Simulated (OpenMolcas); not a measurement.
# Pt⁶⁺ among point charges: CASSCF and CASPT2 levels and susceptibility, part 2 of 2

Aim: the splitting of the states of Pt⁶⁺ in the field of 8 point charges, its lowest levels with spin-orbit coupling and its magnetic susceptibility.

OpenMolcas 26.06; ANO-RCC-VTZP, DKH2, active space 4 electrons in 5 orbitals (5d), orbitals: per spin and parity. Surroundings: 8 point charges of -1.2 e arranged as a cube (Oh), 2.16 Å from the ion. The steps go on from the part before.

## 6. RASSI: spin-orbit coupling between the states

a.inp

```
&RASSI
NrOfJobIphs=3 5 45 50
1 2 3 4 5
1 2 3 4 5 6 7 8 9 10 11 12 13 14 15 16 17 18 19 20 21 22 23 24 25 26 27
28 29 30 31 32 33 34 35 36 37 38 39 40 41 42 43 44 45
1 2 3 4 5 6 7 8 9 10 11 12 13 14 15 16 17 18 19 20 21 22 23 24 25 26 27
28 29 30 31 32 33 34 35 36 37 38 39 40 41 42 43 44 45 46 47 48 49 50
IphNames
JOB001
JOB002
JOB003
EJob
SpinOrbit
DIPRint=1.0
SOCoupling=1000.0
Subsets=2
Property=9
'ANGMOM' 1 'ANGMOM' 2 'ANGMOM' 3 'MLTPL  1' 1 'MLTPL  1' 2 'MLTPL  1' 3
'AMFI' 1 'AMFI' 2 'AMFI' 3
SOProperty=3
'ANGMOM' 1 'ANGMOM' 2 'ANGMOM' 3
```

Log:

```text
SPIN-FREE ENERGIES:
  (Shifted by EMIN (a.u.) =     -18401.6311973991)

 SF State       Relative EMIN(au)   Rel lowest level(eV)    D:o, cm**(-1)      L_eff

     1             0.0000000000        0.0000000000              0.0000         2.0
     2             0.0000000000        0.0000000000              0.0000         2.0
     3             0.0000000000        0.0000000000              0.0000         2.0
     4             0.0106481697        0.2897514573           2337.0031         2.0
     5             0.0106481697        0.2897514573           2337.0031         2.0
     6             0.0903897880        2.4596314337          19838.2654         4.6
     7             0.0903897880        2.4596314337          19838.2654         4.6
     8             0.0903897880        2.4596314337          19838.2654         4.6
     9             0.0945521800        2.5728958912          20751.8049         4.9
    10             0.0945521800        2.5728958912          20751.8049         4.9
    11             0.0945521800        2.5728958912          20751.8049         4.9
    12             0.0991325386        2.6975337972          21757.0774         4.5
    13             0.0991325386        2.6975337972          21757.0774         4.5
    14             0.0991325386        2.6975337972          21757.0774         4.5
    15             0.1026412223        2.7930099455          22527.1444         5.0
    16             0.1026412223        2.7930099455          22527.1444         5.0
    17             0.1095711234        2.9815821614          24048.0819         2.6
    18             0.1095711234        2.9815821614          24048.0819         2.6
    19             0.1095711234        2.9815821614          24048.0819         2.6
    20             0.1119494650        3.0463001310          24570.0676         3.6
    21             0.1119494650        3.0463001310          24570.0676         3.6
    22             0.1119494650        3.0463001310          24570.0676         3.6
    23             0.1163946927        3.1672609408          25545.6823         3.7
    24             0.1163946927        3.1672609408          25545.6823         3.7
    25             0.1163946927        3.1672609408          25545.6823         3.7
    26             0.1171991021        3.1891500353          25722.2297         3.0
    27             0.1189298610        3.2362463833          26102.0874         3.6
    28             0.1189298610        3.2362463833          26102.0874         3.6
    29             0.1189298610        3.2362463833          26102.0874         3.6
    30             0.1230784899        3.3491363264          27012.6062         4.0
    31             0.1230784899        3.3491363264          27012.6062         4.0
    32             0.1278339814        3.4785398446          28056.3160         4.0
    51             0.1292232767        3.5163444938          28361.2310         5.3
    34             0.1293333202        3.5193389299          28385.3828         3.6
    35             0.1293333202        3.5193389299          28385.3828         3.6
    33             0.1293333202        3.5193389299          28385.3828         3.6
    52             0.1355755527        3.6891987292          29755.3944         5.6
    53             0.1355755527        3.6891987292          29755.3944         5.6
    54             0.1355755527        3.6891987292          29755.3944         5.6
    55             0.1416101413        3.8534082505          31079.8336         6.0
Eigenvalues of complex Hamiltonian:
   -----------------------------------
  (Shifted by EMIN (a.u.) =     -18401.6311973991)

 SO State       Relative EMIN(au)   Rel lowest level(eV)    D:o, cm**(-1)     J-value

     1            -0.0926868387        0.0000000000              0.0000         0.1
     2            -0.0609822630        0.8627254558           6958.3501         0.8
     3            -0.0609822630        0.8627254558           6958.3501         0.7
     4            -0.0609822630        0.8627254558           6958.3501         0.9
     5            -0.0360982565        1.5398537659          12419.7582         1.8
     6            -0.0360982565        1.5398537659          12419.7582         1.1
     7            -0.0360982565        1.5398537659          12419.7582         1.8
     8            -0.0326000721        1.6350442145          13187.5210         1.9
     9            -0.0326000721        1.6350442145          13187.5210         1.2
    10            -0.0170468640        2.0582685660          16601.0556         2.5
    11            -0.0170468640        2.0582685660          16601.0556         2.1
    12            -0.0170468640        2.0582685660          16601.0556         2.5
    13            -0.0138134170        2.1462551432          17310.7152         2.5
    14            -0.0138134170        2.1462551432          17310.7152         2.4
    15            -0.0138134170        2.1462551432          17310.7152         2.4
    16            -0.0093835945        2.2667967532          18282.9488         2.4
    17            -0.0027129461        2.4483143438          19746.9869         3.3
    18            -0.0027129461        2.4483143438          19746.9869         3.0
    19            -0.0027129461        2.4483143438          19746.9869         3.0
    20            -0.0026441742        2.4501857209          19762.0806         3.5
    21            -0.0026441742        2.4501857209          19762.0806         2.8
    22            -0.0025291336        2.4533161351          19787.3291         3.2
    23            -0.0022521346        2.4608536638          19848.1233         2.3
    24            -0.0022521346        2.4608536638          19848.1233         3.3
    25            -0.0022521346        2.4608536638          19848.1233         3.7
    26             0.0308018800        3.3602992223          27102.6410         1.8
    27             0.0418040924        3.6596846712          29517.3475         2.9
    28             0.0418040924        3.6596846712          29517.3475         3.7
    29             0.0418040924        3.6596846712          29517.3475         2.9
    30             0.0419909552        3.6647694668          29558.3592         3.5
    31             0.0419909552        3.6647694669          29558.3592         2.8
    32             0.0449362797        3.7449158319          30204.7832         3.0
    33             0.0449362797        3.7449158318          30204.7832         3.5
    34             0.0449362797        3.7449158318          30204.7832         3.0
    35             0.0460775396        3.7759710940          30455.2608         2.5
    36             0.0611434590        4.1859356477          33761.8479         2.4
    37             0.0659061618        4.3155353933          34807.1403         2.6
    38             0.0659061618        4.3155353933          34807.1403         2.6
    39             0.0659061619        4.3155353934          34807.1403         2.6
    40             0.0687959806        4.3941713677          35441.3822         2.5
    41             0.0687959806        4.3941713677          35441.3822         2.8
Weights of the five most important spin-orbit-free states for each spin-orbit state.

 SO State  Total energy (au)           Spin-free states, spin, and weights
 -------------------------------------------------------------------------------------------------------
    1        -0.092687       1 2.0  0.1356    2 2.0  0.1356    3 2.0  0.1356    5 2.0  0.1038    4 2.0  0.1038
    2        -0.060982       2 2.0  0.2875    1 2.0  0.1848    5 2.0  0.1631    4 2.0  0.1011    3 2.0  0.0945
    3        -0.060982       3 2.0  0.3145    4 2.0  0.1953    1 2.0  0.1367    2 2.0  0.1155    5 2.0  0.0689
    4        -0.060982       1 2.0  0.2452    5 2.0  0.1643    2 2.0  0.1638    3 2.0  0.1578    4 2.0  0.1000
    5        -0.036098       1 2.0  0.3052    3 2.0  0.2388    2 2.0  0.2163    5 2.0  0.1035    4 2.0  0.0376
    6        -0.036098       2 2.0  0.3315    1 2.0  0.2164    3 2.0  0.2124    4 2.0  0.1379   17 1.0  0.0127
    7        -0.036098       3 2.0  0.3090    1 2.0  0.2387    2 2.0  0.2125    5 2.0  0.1049    4 2.0  0.0362
    8        -0.032600       2 2.0  0.2903    4 2.0  0.2028    5 2.0  0.2028    1 2.0  0.1785    3 2.0  0.0314
    9        -0.032600       3 2.0  0.3021    4 2.0  0.2028    5 2.0  0.2028    1 2.0  0.1549    2 2.0  0.0432
   10        -0.017047       3 2.0  0.2960    2 2.0  0.2914    1 2.0  0.2080    5 2.0  0.0337    4 2.0  0.0205
   11        -0.017047       2 2.0  0.3015    1 2.0  0.2500    3 2.0  0.2438    4 2.0  0.0404   40 1.0  0.0149
   12        -0.017047       1 2.0  0.3374    3 2.0  0.2556    2 2.0  0.2025    5 2.0  0.0338    4 2.0  0.0203
```

These steps took 25 s in all on 1 thread, shared host.

States without spin-orbit coupling:

```tsv
state	degeneracy	E (cm-1)	free-ion L (%)
5T2	3	0	D (100)
5E	2	2337	D (100)
3T1	3	19838	H (82)
3T2	3	20752	H (92)
3T1	3	21757	H (74)
3E	2	22527	H (97)
3T1	3	24048	P (69)
3T2	3	24570	F (48)
3T1	3	25546	F (52)
3A2	1	25722	F (100)
3T2	3	26102	G (53)
3E	2	27013	G (96)
3A1	1	28056	G (100)
1A1	1	28361	I (63)
3T1	3	28385	G (69)
1T1	3	29755	I (78)
1T2	3	31080	I (98)
1E	2	32634	I (55)
1A2	1	32985	I (100)
1T2	3	33198	I (91)
3T2	3	33278	D (98)
1A1	1	33297	G (56)
1T1	3	33955	G (78)
3E	2	34513	D (99)
```

With spin-orbit coupling:

```json
{"E (cm-1)": "0.0", "Degeneracy": "1", "Label": "A1", "2S+1": "5"}
{"E (cm-1)": "6958", "Degeneracy": "3", "Label": "T1", "2S+1": "5"}
{"E (cm-1)": "12420", "Degeneracy": "3", "Label": "T2", "2S+1": "5"}
{"E (cm-1)": "13188", "Degeneracy": "2", "Label": "E", "2S+1": "5"}
{"E (cm-1)": "16601", "Degeneracy": "3", "Label": "T1", "2S+1": "5"}
{"E (cm-1)": "17311", "Degeneracy": "3", "Label": "T2", "2S+1": "5"}
{"E (cm-1)": "18283", "Degeneracy": "1", "Label": "A2", "2S+1": "5"}
{"E (cm-1)": "19747", "Degeneracy": "3", "Label": "T2", "2S+1": "5"}
{"E (cm-1)": "19762", "Degeneracy": "2", "Label": "E", "2S+1": "5"}
{"E (cm-1)": "19787", "Degeneracy": "1", "Label": "A1", "2S+1": "5"}
{"E (cm-1)": "19848", "Degeneracy": "3", "Label": "T1", "2S+1": "5"}
{"E (cm-1)": "27103", "Degeneracy": "1", "Label": "A1", "2S+1": "3"}
{"E (cm-1)": "29517", "Degeneracy": "3", "Label": "T1", "2S+1": "3"}
{"E (cm-1)": "29558", "Degeneracy": "2", "Label": "E", "2S+1": "3"}
{"E (cm-1)": "30205", "Degeneracy": "3", "Label": "T2", "2S+1": "3"}
{"E (cm-1)": "30455", "Degeneracy": "1", "Label": "A1", "2S+1": "3"}
{"E (cm-1)": "33762", "Degeneracy": "1", "Label": "A2", "2S+1": "3"}
{"E (cm-1)": "34807", "Degeneracy": "3", "Label": "T2", "2S+1": "3"}
{"E (cm-1)": "35441", "Degeneracy": "3", "Label": "T1", "2S+1": "3"}
{"E (cm-1)": "36176", "Degeneracy": "3", "Label": "T2", "2S+1": "3"}
{"E (cm-1)": "36401", "Degeneracy": "3", "Label": "T1", "2S+1": "3"}
{"E (cm-1)": "36433", "Degeneracy": "2", "Label": "E", "2S+1": "3"}
{"E (cm-1)": "37626", "Degeneracy": "3", "Label": "T1", "2S+1": "3"}
{"E (cm-1)": "37634", "Degeneracy": "3", "Label": "T2", "2S+1": "3"}
```

The table of states holds 24 of 43 computed; the rest, higher up, is left out.

Powder χT (cm³ K/mol): 0.00 at 2 K, 0.00 at 5 K, 0.00 at 10 K, 0.00 at 20 K, 0.01 at 50 K, 0.01 at 100 K, 0.02 at 150 K, 0.02 at 200 K, 0.03 at 250 K, 0.03 at 300 K.

A ligand-field fit to the states below 45000 cm-1 gives 10Dq = -2350 cm-1, B = 1000 cm-1 and C = 4193 cm-1 (C/B = 4.19), with a deviation of 34 cm-1.

## 7. CASPT2: IPEA 0.25, imaginary shift 0.1 (closed shells correlated: 5s 5p)

a.inp

```
>>> COPY JOB001 $Project.JobIph
&CASPT2
Multistate=5 1 2 3 4 5
NoMult
Frozen=14 16
IPEA=0.25
Imaginary=0.1
MaxIter=60
WThr=0.0 0.3 0.05
PrWF=0.5
NoMix
>>> COPY JOB002 $Project.JobIph
&CASPT2
Multistate=45 1 2 3 4 5 6 7 8 9 10 11 12 13 14 15 16 17 18 19 20 21 22
23 24 25 26 27 28 29 30 31 32 33 34 35 36 37 38 39 40 41 42 43 44 45
NoMult
Frozen=14 16
IPEA=0.25
Imaginary=0.1
MaxIter=60
WThr=0.0 0.3 0.05
PrWF=0.5
NoMix
>>> COPY JOB003 $Project.JobIph
&CASPT2
Multistate=50 1 2 3 4 5 6 7 8 9 10 11 12 13 14 15 16 17 18 19 20 21 22
23 24 25 26 27 28 29 30 31 32 33 34 35 36 37 38 39 40 41 42 43 44 45 46
47 48 49 50
NoMult
Frozen=14 16
IPEA=0.25
Imaginary=0.1
MaxIter=60
WThr=0.0 0.3 0.05
PrWF=0.5
NoMix
```

The run is started by

```
> OMP_NUM_THREADS=1 MOLCAS_MEM=1689 MOLCAS_PROJECT=a pymolcas a.inp > a.log
```

Log, shortened:

```text
[...]
      Active orbitals                            5   0
[...]
      E2 (Variational):          -0.2623318967
      Total energy:          -18401.8935292958
[...]
::    CASPT2 Root  1     Total energy: -18401.89352930
::    CASPT2 Root  2     Total energy: -18401.89352098
[...]
::    CASPT2 Root 27     Total energy: -18401.72255732
::    CASPT2 Root 28     Total energy: -18401.72229481
::    CASPT2 Root 29     Total energy: -18401.70976291
::    CASPT2 Root 30     Total energy: -18401.70690934
```

This run took 15 s in all on 1 thread, shared host.

SS-CASPT2: lowest energy less the reference's lowest, -0.2623 hartree; reference weights 0.953 to 0.965.

Spin-free states, with their symmetry labels:

```tsv
state	degeneracy	E (cm-1)	free-ion L (%)
5T2	3	0	D (100)
5E	2	2529	D (100)
3T1	3	18386	H (82)
3T2	3	19007	H (92)
3T1	3	19791	H (74)
3E	2	20726	H (97)
3T1	3	21122	P (69)
3T2	3	21851	F (48)
3T1	3	22944	F (52)
3A2	1	22960	F (100)
3T2	3	23133	G (53)
3E	2	24248	G (96)
3A1	1	25250	G (100)
3T1	3	25902	G (69)
1A1	1	26941	I (63)
1T1	3	27522	I (78)
1T2	3	28525	I (98)
3T2	3	28859	D (98)
1E	2	29979	I (55)
1A1	1	30096	G (56)
3E	2	30139	D (99)
1A2	1	30229	I (100)
1T2	3	30462	I (91)
1T1	3	30740	G (78)
```

With spin-orbit coupling:

| E (cm-1) | Degeneracy | Label | 2S+1 |
| --- | --- | --- | --- |
| 0 | 1 | A1 | 5 |
| 7670 | 3 | T1 | 5 |
| 13220 | 3 | T2 | 5 |
| 14030 | 2 | E | 5 |
| 17190 | 3 | T1 | 5 |
| 17860 | 3 | T2 | 5 |
| 18870 | 1 | A2 | 5 |
| 19800 | 2 | E | 5 |
| 19880 | 3 | T2 | 5 |
| 19930 | 3 | T1 | 5 |
| 19990 | 1 | A1 | 5 |
| 26780 | 1 | A1 | 3 |
| 29130 | 3 | T1 | 3 |
| 29180 | 2 | E | 3 |
| 29530 | 3 | T2 | 3 |
| 29840 | 1 | A1 | 3 |
| 32360 | 1 | A2 | 3 |
| 33440 | 3 | T2 | 3 |
| 34070 | 3 | T1 | 3 |
| 34370 | 3 | T2 | 3 |
| 34720 | 2 | E | 3 |
| 35670 | 3 | T1 | 3 |
| 36310 | 3 | T2 | 3 |
| 36390 | 2 | E | 3 |

Powder χT (cm³ K/mol): 0.00 at 2 K, 0.00 at 5 K, 0.00 at 10 K, 0.00 at 20 K, 0.00 at 50 K, 0.01 at 100 K, 0.01 at 150 K, 0.02 at 200 K, 0.02 at 250 K, 0.03 at 300 K.

## 8. The methods side by side

A. CASSCF
B. SS-CASPT2, IPEA 0.25, imaginary shift 0.1 (closed shells correlated: 5s 5p)

```tsv
method	ground state	first state of that spin (cm-1)	first gap with spin-orbit (cm-1)	χT at 300 K
A	5T2	5E 2337	6958.4	0.03
B	5T2	5E 2529	7666.3	0.03
```

## 9. Outcome

This closing draws on all 2 parts.

| quantity | value |
| --- | --- |
| method | SS-CASPT2, IPEA 0.25, imaginary shift 0.1 (closed shells correlated: 5s 5p) |
| spin-free ground state | 5T2, 3-fold in its orbital part |
| first state of the same spin within the active space | 5E at 2530 cm⁻¹ |
| lowest level | 1-fold A1 |
| next level | 7666.3 cm⁻¹ |
| χT at 300 K | 0.03 cm³ K/mol |
| effective moment at 300 K | 0.48 μB |

Cost by method:

```tsv
method	time of its own steps	time with the reference
A. CASSCF	25 s	25 s
B. SS-CASPT2, IPEA 0.25, imaginary shift 0.1, +5s 5p	15 s	41 s
```

Times are of one thread on a shared host.

In words: The spin-free ground state (5T2) comes to 100 % from free-ion D terms and keeps the highest spin of the shell. χT at 300 K is 0.03, against 3.01 cm³ K/mol for the spin alone, so spin-orbit coupling lowers it. An active space of the d shell alone favours high spin; real ions in strong fields can be low spin. CASPT2 does not keep the components of a term degenerate, and the means are used. The field of point charges can differ much from that of real complexes. With metal d orbitals alone active, the gaps between spin states are rough; where two lie within a few thousand cm-1, their order is open. This is an electrostatic model: the charges have no orbitals.
